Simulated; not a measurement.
# Ge2Mo (I4/mmm): breakdown of dispersion, smearing and cutoff terms, by script

The task is a breakdown of dispersion, smearing and cutoff terms, for Ge2Mo (I4/mmm).

All numbers are computed with an electronic-structure code, driven from Python. The levels of theory stand in the script.

## (1) The structure

It takes space group I4/mmm (No. 139, tetragonal). The conventional cell has a = 3.320 Å, b = 3.320 Å, c = 8.186 Å, α = 90.00°, β = 90.00°, γ = 90.00°. Ge (site symmetry 4mm) is surrounded by 5 Ge at 2.65 to 2.76 Å and 5 Mo at 2.70 to 2.77 Å. Around Mo (site symmetry 4/mmm) lie 10 Ge at 2.70 to 2.77 Å.

The script reads ge2mo.extxyz:

```xyz
3
Lattice="-1.66009646 1.66009646 4.09318966 1.66009646 -1.66009646 4.09318966 1.66009646 1.66009646 -4.09318966" Properties=species:S:1:pos:R:3 pbc="T T T"
Ge   -0.00000000    0.00000000    5.41671673
Ge   -0.00000000    0.00000000    2.76966260
Mo    0.00000000    0.00000000    0.00000000
```

## (2) The code

The input, terms.py:

```python
"""Dispersion, smearing and cutoff parts of the energy of Ge2Mo."""

import warnings

import dft as az

FILLING = "fermi_dirac"
WIDTH_EV = 0.1
KGRID = (13, 13, 13)


def main() -> None:
    warnings.simplefilter("ignore", az.DeckWarning)

    cell = az.Crystal.from_extxyz("ge2mo.extxyz")

    job = (
        cell.calculation()
        .occupations(FILLING, width=WIDTH_EV)
        .kpoints(*KGRID)
    )
    with_term = job.functional("pbesol", dispersion="d3bj").basis(420).cutoff_correction(670).run(threads=1, backend="cpu").report
    without = job.functional("pbesol").basis(420).run(threads=1, backend="cpu").report
    finer = job.functional("pbesol").basis(670).run(threads=1, backend="cpu").report
    removed = az.free_energy_without(with_term, az.EnergyTerm.DISPERSION)
    print(f"dispersion term            {with_term['components']['e_disp']:.5f} eV")
    print(f"F less dispersion          {removed:.5f} eV, run without it {without['free_energy_ev']:.5f} eV")
    print(f"F less smearing term       {az.free_energy_without(without, az.EnergyTerm.SMEARING):.5f} eV")
    print(f"estimated gain to 670 eV   {with_term['cutoff_correction']['energy_ev']:.5f} eV, found {finer['free_energy_ev'] - without['free_energy_ev']:.5f} eV")


if __name__ == "__main__":
    main()
```

## (3) Launch

Started as:

```
python terms.py
```

What it wrote:

```text
dispersion term            -1.52820 eV
F less dispersion          -13405.19190 eV, run without it -13405.19190 eV
F less smearing term       -13405.16787 eV
estimated gain to 670 eV   -0.00346 eV, found -0.00344 eV
```

Wall time 32 s (1 thread of Arm Neoverse V2, shared host); peak memory 0.63 GiB.

## (4) Run by run

The 3 runs, in the order started:

| run | cutoff (eV) | dispersion | energy (eV/atom) | SCF cycles | CPU time (s) |
| --- | --- | --- | --- | --- | --- |
| 1 | 420 | d3bj | -4468.9067 | 6 | 9.2 |
| 2 | 420 | not set | -4468.3973 | 6 | 7.5 |
| 3 | 670 | not set | -4468.3984 | 6 | 15 |

Energies are free energies F = E - TS of the smeared occupations. 

## (5) Outcome

```
       quantity        value
dispersion term  -1.52820 eV
  runs compared            3
```

**Reading.** All 3 runs converged. Caveats:
- No spin polarisation was allowed.
- This cell is a computed structure, which may not be the phase found in nature.
